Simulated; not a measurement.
# P3C2: what a guessed cell relaxes into, part 2 of 2

The task: take a trial cell of P3C2 to zero force and stress.

DFT PBE, scalar-relativistic, plane waves, PAW. Earlier steps stand in the parts before.

### Step 5. Spin check on a coarse mesh

Contents of input.yaml:

```yaml
crystal:
  lattice:
    - [2.8889044487, 0.0, 0.0]
    - [-1.4444522244, 2.5018646417, 0.0]
    - [0.0, 0.0, 9.5750586354]
  atoms:
    - { symbol: P, position: [0.0, 0.0, 0.0] }
    - { symbol: P, position: [0.6666666667, 0.3333333333, 0.2575754273] }
    - { symbol: P, position: [0.3333333333, 0.6666666667, 0.7424245727] }
    - { symbol: C, position: [0.6666666667, 0.3333333333, 0.6840414231], spin: 1.0 }
    - { symbol: C, position: [0.3333333333, 0.6666666667, 0.3159585769], spin: 1.0 }
basis:
  ecutwfc: 420
kpoints:
  mp_grid: { grid: [6, 6, 2] }
hamiltonian:
  xc: pbe
scf:
  occupations: { method: gaussian, width: 0.1 }
  lower_state_search: "off"
output:
  forces: true
  stress: true
  eigenvalues: true
  populations: true
magnetization:
  spin_polarized: true
```

On the command line:

```sh
dft run input.yaml --threads 1 --pin off --max-ram 2560MiB --backend cpu --events-out ev --progress --plain --runs-dir out
```

Output (excerpt; [...] marks lines left out):

```text
[...]
SCF converged after 21 iterations
Magnetization: -0.0000 μB (11.5000 up, 11.5000 down)
Absolute magnetization: 0.0000 μB (∫|ρ↑−ρ↓|, with the PAW one-centre terms)
Spin contamination: 0.0000 ħ² per cell (⟨S²⟩ above its minimum at these occupations)
[...]
  k-point 0 ↑: bands = ["-10.1907", "-10.1077", "-4.6554", "0.1389", "1.5972", "4.7702", "4.7702", "4.7813", "4.7813", "6.2642", "9.2000", "12.0551", "12.0551", "12.1481", "12.3940", "12.3940", "13.4799", "13.4799"]
[...]
--- Löwdin populations: 5 sites ---
  site symbol       q [e]    m [muB]
     0      P      5.1340     0.0000
     1      P      3.9442    -0.0000
     2      P      3.9442    -0.0000
     3      C      4.7832    -0.0000
     4      C      4.7832    -0.0000
  spilling = 0.017876 (of n_electrons = 23.000000)
```

Wall time 12 s (1 thread of Intel Xeon at 2.50GHz (Skylake/Cascade Lake), shared host); peak memory 0.34 GiB.

By site:

```csv
atom,Löwdin electrons
P1,5.13
P2,3.94
P3,3.94
C4,4.78
C5,4.78
```

The Löwdin counts miss 0.41 of the 23 electrons, which the atomic orbitals do not span, so they are no charges.

The same cell is solved with trial moments on C. The largest site moment that stays is 0.00 μB and the cell's total 0.00 μB. The workflow keeps spin only above 0.25 μB on a site, so the next run goes without spin.

### Step 6. Relaxation on the finer mesh

The end of the coarse run is made exact in the group found at a tolerance of 0.06 Å and reduced to its primitive cell.

Contents of input.yaml:

```yaml
crystal:
  lattice:
    - [2.8889044487, 0.0, 0.0]
    - [-1.4444522244, 2.5018646417, 0.0]
    - [0.0, 0.0, 9.5750586354]
  atoms:
    - { symbol: P, position: [0.0, 0.0, 0.0] }
    - { symbol: P, position: [0.6666666667, 0.3333333333, 0.2575754273] }
    - { symbol: P, position: [0.3333333333, 0.6666666667, 0.7424245727] }
    - { symbol: C, position: [0.6666666667, 0.3333333333, 0.6840414231] }
    - { symbol: C, position: [0.3333333333, 0.6666666667, 0.3159585769] }
basis:
  ecutwfc: 420
kpoints:
  mp_grid: { grid: [12, 12, 4] }
hamiltonian:
  xc: pbe
scf:
  occupations: { method: gaussian, width: 0.1 }
output:
  forces: true
  stress: true
  eigenvalues: true
  write_density: true
  write_potential: true
  elf: true
  volumetric_format: npy
relax:
  adjacent_minimum: "off"
  f_tol: 0.01
  max_steps: 80
  cell: { stress_tol: 0.05 }
```

On the command line:

```sh
dft run input.yaml --threads 1 --pin off --max-ram 2560MiB --backend cpu --events-out ev --progress --plain --runs-dir out
```

Output:

```text
Warning: RAYON_NUM_THREADS=1 ignored (pool sized by the plan → 1); use --threads N
[... 9 set-up lines as earlier in the session ...]
Crystal: 5 atoms, lattice volume = 69.205 Å³
Basis set: ecut = 420 eV, 1365 PW (Γ), exchange–correlation on 40×40×144 points (8 copies of the dense FFT grid, shifted against one another)
Bands: 17, of which v1, the nominal top of the filled ones, is band 12 counted from 1 (11 counted from 0)
[... 1 set-up line as earlier in the session ...]
Space group: P-3m1 (ITA 164), of the structure as read, at distance tolerance 4.1e-5 Å
k-points: 69 of 576
[... 8 set-up lines as earlier in the session ...]
SCF iter   1: F=—  HF=-2765.088784 eV  |F-HF|=—  |Δ(HF+E_count)|=         —  Δρ=9.47e-3  dr2=1.02e-1  ethr=1.77e-3  ⟨swp⟩=7.2  Hψ=8095  notcnv=0
preconditioner: auto → LDOS  [insulator: Δε(μ)=0.260 eV  Ē_g=10.758 eV  σ=0.100 eV  W_gap=0.62  n_scr=6 (ndim 8)  ℏωp=21.4 eV  f_vac=0.049  D(μ)=0.64/eV (n_scr^D=2)  ε∞_Penn≈5.0  β→1.0]
SCF iter   2: F=—  HF=-2765.079361 eV  |F-HF|=—  |Δ(HF+E_count)|=   9.42e-3  Δρ=4.53e-3  dr2=8.98e-2  ethr=4.43e-4  ⟨swp⟩=2.2  Hψ=2621  notcnv=0  defer=69
SCF iter   3: F=—  HF=-2765.068033 eV  |F-HF|=—  |Δ(HF+E_count)|=   1.13e-2  Δρ=1.52e-3  dr2=1.14e-2  ethr=3.91e-4  ⟨swp⟩=2.2  Hψ=1496  notcnv=0  defer=69
SCF iter   4: F=—  HF=-2765.066932 eV  |F-HF|=—  |Δ(HF+E_count)|=   1.10e-3  Δρ=3.09e-4  dr2=2.63e-4  ethr=4.95e-5  ⟨swp⟩=1.2  Hψ=1452  notcnv=0  defer=62
SCF iter   5: F=—  HF=-2765.066912 eV  |F-HF|=—  |Δ(HF+E_count)|=   1.99e-5  Δρ=7.40e-5  dr2=6.76e-6  ethr=1.14e-6  ⟨swp⟩=2.2  Hψ=1528  notcnv=0  defer=62
SCF iter   6: F=—  HF=-2765.066917 eV  |F-HF|=—  |Δ(HF+E_count)|=   5.03e-6  Δρ=1.23e-5  dr2=1.03e-7  ethr=2.94e-8  ⟨swp⟩=2.3  Hψ=1837  notcnv=0  defer=46
SCF iter   7: F=-2765.066917 eV  HF=-2765.066917 eV  |F-HF|=2.65e-9  |Δ(HF+E_count)|=   8.72e-8  Δρ=3.15e-6  dr2=5.30e-9  ethr=4.35e-10  ⟨swp⟩=15.0  Hψ=9989  notcnv=0
SCF 1 converged in 7 iterations: F = -2765.066917 eV  dr2 = 5.30e-9
relax step   1: F+E_penalty+E_count = -2765.06691716 eV  Δ(F+E_penalty+E_count) = +0.000e0 eV  max|allowed force component| = 8.262e-3 eV/Å  Δτ_max = 0.0000 Å  P = -0.339 GPa  Ω = 69.205 Å³  (7 SCF iters, dr2 threshold 1.00e-7 eV, accepted)
Crystal: 5 atoms, lattice volume = 69.600 Å³
Basis set: ecut = 420 eV, 1377 PW (Γ), exchange–correlation on 40×40×144 points (8 copies of the dense FFT grid, shifted against one another)
Initial density: handed on by an earlier stage of this run
Initial wavefunctions: those handed on with the density
iter 1 solved again at ethr=7.74e-6 eV; its pass at ethr=3.10e-3 eV (dr2=1.78e-3 eV) is discarded
SCF iter   1: F=—  HF=-2765.068155 eV  |F-HF|=—  |Δ(HF+E_count)|=         —  Δρ=1.76e-3  dr2=1.89e-3  ethr=7.74e-6  ⟨swp⟩=2.6  Hψ=8781  notcnv=0
preconditioner: auto → LDOS  [insulator: Δε(μ)=0.228 eV  Ē_g=10.751 eV  σ=0.100 eV  W_gap=0.67  n_scr=6 (ndim 8)  ℏωp=21.3 eV  f_vac=0.043  D(μ)=0.63/eV (n_scr^D=2)  ε∞_Penn≈4.9  β→1.0]
SCF iter   2: F=—  HF=-2765.068064 eV  |F-HF|=—  |Δ(HF+E_count)|=   9.16e-5  Δρ=6.80e-4  dr2=8.77e-4  ethr=7.74e-6  ⟨swp⟩=2.0  Hψ=1938  notcnv=0
SCF iter   3: F=—  HF=-2765.067875 eV  |F-HF|=—  |Δ(HF+E_count)|=   1.89e-4  Δρ=1.71e-4  dr2=1.07e-4  ethr=3.81e-6  ⟨swp⟩=2.1  Hψ=1735  notcnv=0
SCF iter   4: F=—  HF=-2765.067872 eV  |F-HF|=—  |Δ(HF+E_count)|=   2.78e-6  Δρ=6.42e-5  dr2=1.08e-5  ethr=4.67e-7  ⟨swp⟩=1.9  Hψ=1388  notcnv=0
SCF iter   5: F=-2765.067870 eV  HF=-2765.067870 eV  |F-HF|=9.59e-8  |Δ(HF+E_count)|=   1.81e-6  Δρ=1.37e-5  dr2=1.84e-7  ethr=2.17e-9  ⟨swp⟩=11.3  Hψ=10337  notcnv=0
SCF 2 converged in 5 iterations: F = -2765.067870 eV  dr2 = 1.84e-7
relax step   2: F+E_penalty+E_count = -2765.06787010 eV  Δ(F+E_penalty+E_count) = -9.529e-4 eV  max|allowed force component| = 2.420e-2 eV/Å  Δτ_max = 0.0128 Å  P = -0.050 GPa  Ω = 69.600 Å³  energy of the carried Pulay correction = -4.760e-4 eV  (5 SCF iters, dr2 threshold 5.00e-7 eV, accepted)
Crystal: 5 atoms, lattice volume = 70.131 Å³
iter 1 solved again at ethr=3.46e-5 eV; its pass at ethr=3.10e-3 eV (dr2=7.95e-3 eV) is discarded
SCF iter   1: F=—  HF=-2765.069418 eV  |F-HF|=—  |Δ(HF+E_count)|=         —  Δρ=3.74e-3  dr2=7.96e-3  ethr=3.46e-5  ⟨swp⟩=1.7  Hψ=8636  notcnv=0
preconditioner: auto → LDOS  [insulator: Δε(μ)=0.242 eV  Ē_g=10.759 eV  σ=0.100 eV  W_gap=0.70  n_scr=6 (ndim 8)  ℏωp=21.3 eV  f_vac=0.061  D(μ)=0.64/eV (n_scr^D=2)  ε∞_Penn≈4.9  β→1.0]
SCF iter   2: F=—  HF=-2765.068971 eV  |F-HF|=—  |Δ(HF+E_count)|=   4.47e-4  Δρ=1.55e-3  dr2=4.40e-3  ethr=3.46e-5  ⟨swp⟩=2.1  Hψ=1994  notcnv=0
SCF iter   3: F=—  HF=-2765.067925 eV  |F-HF|=—  |Δ(HF+E_count)|=   1.05e-3  Δρ=3.32e-4  dr2=3.76e-4  ethr=1.91e-5  ⟨swp⟩=2.1  Hψ=1672  notcnv=0
SCF iter   4: F=—  HF=-2765.067896 eV  |F-HF|=—  |Δ(HF+E_count)|=   2.87e-5  Δρ=1.41e-4  dr2=6.14e-5  ethr=1.64e-6  ⟨swp⟩=2.0  Hψ=1472  notcnv=0
SCF iter   5: F=—  HF=-2765.067895 eV  |F-HF|=—  |Δ(HF+E_count)|=   1.62e-6  Δρ=3.08e-5  dr2=1.34e-6  ethr=2.67e-7  ⟨swp⟩=1.6  Hψ=1338  notcnv=0
SCF iter   6: F=—  HF=-2765.067895 eV  |F-HF|=—  |Δ(HF+E_count)|=   1.87e-7  Δρ=5.74e-6  dr2=3.10e-8  ethr=1.59e-10  ⟨swp⟩=10.4  Hψ=10197  notcnv=0
SCF iter   7: F=-2765.067895 eV  HF=-2765.067895 eV  |F-HF|=7.21e-10  |Δ(HF+E_count)|=   6.70e-9  Δρ=1.34e-6  dr2=1.64e-9  ethr=1.35e-10  ⟨swp⟩=6.8  Hψ=7332  notcnv=0
SCF 3 converged in 7 iterations: F = -2765.067895 eV  dr2 = 1.64e-9
relax step   3: F+E_penalty+E_count = -2765.06789457 eV  Δ(F+E_penalty+E_count) = -2.447e-5 eV  max|allowed force component| = 1.290e-2 eV/Å  Δτ_max = 0.0298 Å  P = +0.073 GPa  Ω = 70.131 Å³  energy of the carried Pulay correction = -1.072e-3 eV  (7 SCF iters, dr2 threshold 3.66e-8 eV, accepted)
[... 10 lines left out ...]
relax step   4: F+E_penalty+E_count = -2765.06764125 eV  Δ(F+E_penalty+E_count) = +2.533e-4 eV  max|allowed force component| = 4.575e-3 eV/Å  Δτ_max = 0.0143 Å  P = +0.031 GPa  Ω = 70.475 Å³  energy of the carried Pulay correction = -1.448e-3 eV  (6 SCF iters, dr2 threshold 1.79e-8 eV, accepted)
[... 11 lines left out ...]
relax step   5: F+E_penalty+E_count = -2765.06943986 eV  Δ(F+E_penalty+E_count) = -1.799e-3 eV  max|allowed force component| = 4.908e-3 eV/Å  Δτ_max = 0.0000 Å  P = +0.069 GPa  Ω = 70.475 Å³  stress off target by 1.02e-1 GPa  SCF on the basis re-selected at this cell (its energy is not comparable with the rows above)  (6 SCF iters)
[... 11 lines left out ...]
relax step   6: F+E_penalty+E_count = -2765.06908058 eV  Δ(F+E_penalty+E_count) = +3.593e-4 eV  max|allowed force component| = 4.033e-3 eV/Å  Δτ_max = 0.0201 Å  P = +0.030 GPa  Ω = 70.987 Å³  energy of the carried Pulay correction = -5.643e-4 eV  (6 SCF iters, dr2 threshold 2.61e-8 eV, accepted)
[... 12 lines left out ...]
relax step   7: F+E_penalty+E_count = -2765.06888662 eV  Δ(F+E_penalty+E_count) = +1.940e-4 eV  max|allowed force component| = 3.640e-3 eV/Å  Δτ_max = 0.0074 Å  P = +0.015 GPa  Ω = 71.175 Å³  energy of the carried Pulay correction = -7.778e-4 eV  (7 SCF iters, accepted)
iter 1 solved again at ethr=3.71e-6 eV; its pass at ethr=3.10e-3 eV (dr2=8.53e-4 eV) is discarded
SCF iter   1: F=—  HF=-2765.069717 eV  |F-HF|=—  |Δ(HF+E_count)|=         —  Δρ=4.10e-5  dr2=2.20e-7  ethr=3.71e-6  ⟨swp⟩=3.1  Hψ=11161  notcnv=0
eigensolver tolerance schedule: the retry pair's looser diagonalisation over-reported the residual by 3878.65 of it (diagonalisation noise at an unbounded share of the residual, at the tolerance the schedule requests for it); recorded, not acted on — ethr = c·dr2/N_el stays at c = 1.0e-1
preconditioner: auto → LDOS  [insulator: Δε(μ)=0.263 eV  Ē_g=10.756 eV  σ=0.100 eV  W_gap=0.75  n_scr=6 (ndim 8)  ℏωp=21.1 eV  f_vac=0.076  D(μ)=0.65/eV (n_scr^D=4)  ε∞_Penn≈4.9  β→1.0]
SCF iter   2: F=—  HF=-2765.069732 eV  |F-HF|=—  |Δ(HF+E_count)|=   1.52e-5  Δρ=8.37e-6  dr2=2.35e-7  ethr=9.56e-10  ⟨swp⟩=3.3  Hψ=2741  notcnv=0
SCF iter   3: F=—  HF=-2765.069732 eV  |F-HF|=—  |Δ(HF+E_count)|=   1.76e-8  Δρ=4.50e-6  dr2=8.56e-8  ethr=9.56e-10  ⟨swp⟩=2.4  Hψ=1503  notcnv=0
SCF iter   4: F=—  HF=-2765.069732 eV  |F-HF|=—  |Δ(HF+E_count)|=   5.51e-9  Δρ=1.57e-6  dr2=9.99e-9  ethr=3.72e-10  ⟨swp⟩=1.0  Hψ=1176  notcnv=0
SCF iter   5: F=—  HF=-2765.069732 eV  |F-HF|=—  |Δ(HF+E_count)|=  8.27e-10  Δρ=3.76e-7  dr2=6.18e-10  ethr=4.34e-11  ⟨swp⟩=1.1  Hψ=1181  notcnv=0
SCF iter   6: F=-2765.069732 eV  HF=-2765.069732 eV  |F-HF|=0.00e0  |Δ(HF+E_count)|=  4.00e-11  Δρ=4.66e-8  dr2=1.90e-12  ethr=1.00e-12  ⟨swp⟩=8.4  Hψ=8117  notcnv=0
SCF 8 converged in 6 iterations: F = -2765.069732 eV  dr2 = 1.90e-12
relax step   8: F+E_penalty+E_count = -2765.06973179 eV  Δ(F+E_penalty+E_count) = -8.452e-4 eV  max|allowed force component| = 3.469e-3 eV/Å  Δτ_max = 0.0000 Å  P = +0.023 GPa  Ω = 71.175 Å³  stress off target by 3.44e-2 GPa  SCF on the basis re-selected at this cell (its energy is not comparable with the rows above)  (6 SCF iters)
basis re-selected at this cell: Δ(F+E_penalty+E_count) = -8.452e-4 eV, ΔP = +0.008 GPa vs the last step (what re-selecting the basis moved, of the pressure what is left beyond the Pulay correction that the steps carried, after the strain that the cell walked since its last selection, with what the two solves' SCF thresholds leave and, on support functions, any second-order correction that the steps lacked; it is no measure of the basis error at this ecutwfc). This SCF's stress stands 3.44e-2 GPa from its target on what of the cell is left free (relax.cell.stress_tol is 5.00e-2 GPa) and its largest allowed force component is 3.47e-3 eV/Å (relax.f_tol is 1.00e-2 eV/Å): within both
SCF converged after 6 iterations
Free energy (F): -2765.069732 eV
Harris-Foulkes:  -2765.069732 eV  (|F-HF|=0.00e0)
Internal energy: -2765.066472 eV  (E = F + TS)
E sigma→0 (E₀):  -2765.068102 eV
Entropy (-TS):   -0.003260 eV (-0.652 meV/atom)
Fermi energy:    7.637305 eV
--- Per-component energies (eV) ---
  E_band       = 4.705626
  E_kinetic    = 394.160541
  E_local      = -600.090417  (includes V_loc(G=0)·N_el)
  E_nonlocal   = 153.526931
  E_hartree    = 197.351690
  E_xc         = -281.348260
  E_vxc        = -302.516770  (∫ρ·V_xc dr)
  E_paw        = -1905.669872  (= ΣΔE_a)
  E_vpaw       = -35.078061  (= ΣTr[D̂ρ^β])
  E_aug_tail   = 0.000025  (compensation charges beyond the density's cutoff)
  E_ewald      = -722.997109
  E_smearing   = -0.003260  (= −TS)
  E_closure    = -0.000000  (closes the sum)
  Σ components = -2765.069732   (vs F -2765.069732, Δ=0.00e0)
--- Forces (eV/Å), atoms counted from 1 ---
  atom   1  P      0.00000000     0.00000000     0.00000000
  atom   2  P      0.00000000     0.00000000    -0.00346910
  atom   3  P     -0.00000000    -0.00000000     0.00346910
  atom   4  C      0.00000000     0.00000000    -0.00302587
  atom   5  C     -0.00000000    -0.00000000     0.00302587
  max |Σ_I F_I| component: 3.70e-17 eV/Å
--- Stress (GPa, compression-positive) ---
        0.017440      -0.000000      -0.000000
       -0.000000       0.017440       0.000000
       -0.000000       0.000000       0.034419
  P = ⅓ Tr σ = 0.0231 GPa (0.231 kbar)
--- Band table (eV; the first three rows and the last of 69) ---
  k-point 0: bands = ["-10.5737", "-10.5068", "-5.0992", "-0.3000", "1.2863", "4.4228", "4.4228", "4.4285", "4.4285", "5.7379", "8.8454", "11.7036", "11.7036", "11.7651", "12.0484", "12.0484", "13.0847"]
  k-point 1: bands = ["-10.5670", "-10.5139", "-5.0948", "-0.3839", "1.4482", "4.4234", "4.4234", "4.4279", "4.4279", "5.4797", "9.1961", "11.6677", "11.7057", "11.7057", "12.0449", "12.0449", "13.0865"]
  k-point 2: bands = ["-10.5577", "-10.5235", "-5.0904", "-0.4574", "1.6076", "4.4242", "4.4242", "4.4273", "4.4273", "5.2405", "9.5591", "11.5319", "11.7080", "11.7080", "12.0413", "12.0413", "13.0883"]
  k-point 68: bands = ["-5.3562", "-5.3562", "-4.2463", "-4.2463", "-1.6895", "-1.4335", "0.2128", "3.4244", "3.4244", "5.6128", "5.6128", "6.8105", "7.1299", "7.1299", "11.6627", "13.9985", "14.4313"]
--- Relaxed structure (6 steps of the walk, 6 accepted, 2 SCFs on fresh bases) ---
  F+E_penalty+E_count = -2765.06973179 eV   max|allowed force component| = 3.469e-3 eV/Å   (the final SCF, on the basis selected at the relaxed cell)
  cell:  # Å, volume = 71.1750 Å³
    - [2.884698724804029, 2.8825512012918716e-11, 4.812380919554747e-18]
    - [-1.442349362426978, 2.498222377930451, -4.812380919554782e-18]
    - [1.5950278141402213e-17, -9.20889737837556e-18, 9.876332860830356]
  atoms:
    - { symbol: P, position: [1.560969258603283e-34, -7.300249316080112e-34, 0.0] }
    - { symbol: P, position: [0.6666666666666666, 0.33333333333333337, 0.250344547054472] }
    - { symbol: P, position: [0.3333333333333333, 0.6666666666666667, 0.7496554529455279] }
    - { symbol: C, position: [0.6666666666666666, 0.33333333333333337, 0.6928464387194121] }
    - { symbol: C, position: [0.3333333333333333, 0.6666666666666667, 0.3071535612805878] }
```

It took 96 s on 1 thread of Intel Xeon at 2.50GHz (Skylake/Cascade Lake), shared host; peak memory 0.4 GiB.

Step by step:

| step | E - E(step 1) (eV/cell) | largest force component (eV/Å) | pressure (GPa) | volume (Å³) |
| --- | --- | --- | --- | --- |
| 1 | 0.0000 | 0.0083 | -0.34 | 69.21 |
| 2 | -0.0010 | 0.0242 | -0.05 | 69.60 |
| 3 | -0.0010 | 0.0129 | 0.07 | 70.13 |
| 4 | -0.0007 | 0.0046 | 0.03 | 70.47 |
| 5 | -0.0025 | 0.0049 | 0.07 | 70.47 |
| 6 | -0.0022 | 0.0040 | 0.03 | 70.99 |
| 7 | -0.0020 | 0.0036 | 0.01 | 71.17 |
| 8 | -0.0028 | 0.0035 | 0.02 | 71.17 |

Step 1 is the start. Steps 5, 8 each repeat the geometry before them on a plane-wave basis chosen anew, so the energy can jump there without any move.

|  | before | after | change |
| --- | --- | --- | --- |
| a (Å) | 2.889 | 2.885 | -0.1 % |
| b (Å) | 2.889 | 2.885 | -0.1 % |
| c (Å) | 9.575 | 9.876 | +3.1 % |
| volume (Å³/atom) | 13.84 | 14.23 | +2.8 % |
| shortest distance (Å) | 1.759 | 1.757 | -0.1 % |
| space group (0.01 Å) | P-3m1 | P-3m1 | same |

The run keeps the 12 symmetry operations of the start, so it could not have lowered the symmetry.

Density in a lattice plane of the grid's cell (edges 2.88 and 9.88 Å, at 0.333 of the third edge), which holds P and C.

Ten even steps from ' ' (0.01 e/Å³) to '@' (1.75 e/Å³):
```
..::::..      ..
  ....          
  ....          
..::::..........
--::----++****==
--::::==%%@@@@##
......::++%%%%==
        ..::....
                
                
                
                
..::::..........
------====::--==
--::::==--  ..==
......::--------
      ....::::..
  ....          
..::::....    ..
::--::::..    ..
```
Columns run along the first of these edges and rows up along the second, over one cell in 8 and 20 even steps from the bottom left corner. Atoms in the plane (fractional): P at (0.67, 0.25), C at (0.67, 0.69).

ELF in the same plane.

Values, 12 rows by 6 columns:
```
0.47 0.60 0.47 0.20 0.09 0.20
0.36 0.48 0.36 0.16 0.11 0.16
0.72 0.45 0.72 0.72 0.52 0.72
0.70 0.33 0.70 0.73 0.33 0.73
0.29 0.06 0.29 0.75 0.85 0.75
0.01 0.01 0.01 0.01 0.01 0.01
0.29 0.43 0.29 0.12 0.08 0.12
0.70 0.64 0.70 0.61 0.40 0.61
0.72 0.50 0.72 0.30 0.01 0.30
0.36 0.13 0.36 0.79 0.89 0.79
0.47 0.62 0.47 0.25 0.20 0.25
0.73 0.77 0.73 0.42 0.22 0.43
```
Columns run along the first of these edges and rows up along the second, over one cell in 6 and 12 even steps from the bottom left corner. Atoms in the plane (fractional): P at (0.67, 0.25), C at (0.67, 0.69).

Both are smooth fields of the valence electrons: close to the nuclei they are not physical.

Outside the cores ELF peaks at 0.92 on the P–C line, 0.7 Å from P; 0.90 in the shell around P, 0.8 Å from P.

### Step 7. Changing settings: mixing.algorithm broyden, mixing.beta 0.3

Contents of input.yaml:

```yaml
crystal:
  lattice:
    - [2.8846987248, 0.0, 0.0]
    - [-1.4423493624, 2.4982223779, 0.0]
    - [0.0, 0.0, 9.8763328608]
  atoms:
    - { symbol: P, position: [0.0, 0.0, 0.0] }
    - { symbol: P, position: [0.6666666667, 0.3333333333, 0.2503445471] }
    - { symbol: P, position: [0.3333333333, 0.6666666667, 0.7496554529] }
    - { symbol: C, position: [0.6666666667, 0.3333333333, 0.6928464387] }
    - { symbol: C, position: [0.3333333333, 0.6666666667, 0.3071535613] }
basis:
  ecutwfc: 420
kpoints:
  mp_grid: { grid: [12, 12, 4] }
hamiltonian:
  xc: pbe
scf:
  occupations: { method: gaussian, width: 0.1 }
  mixing: { algorithm: broyden, beta: 0.3 }
output:
  forces: true
  eigenvalues: true
  stress: true
```

On the command line:

```sh
dft run input.yaml --threads 1 --pin off --max-ram 2560MiB --backend cpu --events-out ev --progress --plain --runs-dir out
```

Output (excerpt; [...] marks lines left out):

```text
Warning: RAYON_NUM_THREADS=1 ignored (pool sized by the plan → 1); use --threads N
[...]
[... 4 set-up lines as earlier in the session ...]
[...]
Crystal: 5 atoms, lattice volume = 71.175 Å³
[...]
  atom   5  C     -0.00000000    -0.00000000     0.00301718
[...]
--- Stress (GPa, compression-positive) ---
        0.017386      -0.000000      -0.000000
       -0.000000       0.017386      -0.000000
       -0.000000      -0.000000       0.034403
  P = ⅓ Tr σ = 0.0231 GPa (0.231 kbar)
--- Band table (eV; the first three rows and the last of 69) ---
  k-point 0: bands = ["-10.5737", "-10.5068", "-5.0992", "-0.3000", "1.2863", "4.4228", "4.4228", "4.4285", "4.4285", "5.7380", "8.8454", "11.7036", "11.7036", "11.7651", "12.0484", "12.0484", "13.0847"]
[...]
```

Run time: 11 s. Hardware: 1 thread of Intel Xeon at 2.50GHz (Skylake/Cascade Lake), shared host; peak memory 0.37 GiB.

```csv
run,ending,energy change,pressure (GPa),gap (eV),force (eV/Å),cycles,time
step 6,converged,0,0.0,0.00,0.00,-,96 s
variant,converged,0.0 meV/atom,0.0,0.00,0.00,9,11 s
```

The changed mixing doesn't alter the result here (within 0.5 meV/atom).

### Step 8. Summary of results

What follows sums up all 2 parts. Changes of volume or cell count from the first structure of part 1.

| quantity | value |
| --- | --- |
| symmetry at the end (tolerance 0.05 Å) | space group P-3m1 (No. 164) |
| conventional cell | a = 2.885 Å, b = 2.885 Å, c = 9.876 Å, α = 90.00°, β = 90.00°, γ = 120.00° |
| volume | 14.23 Å³/atom |
| energy over the elements, black P | +0.77 eV/atom |
| gap on the mesh | none (metal) |

**Reading.** The space group P-3m1 (No. 164) is kept, and the volume per atom shrinks by 10.6 % from the first guess. The formation energy is positive, so the separate elements lie lower. No finished test with a distortion of lower symmetry is shown, so the end may be a saddle point. Layers here are held mostly by dispersion, which this level lacks, so their spacing and the stiffness across them are unreliable there. Other magnetic orders were not searched.
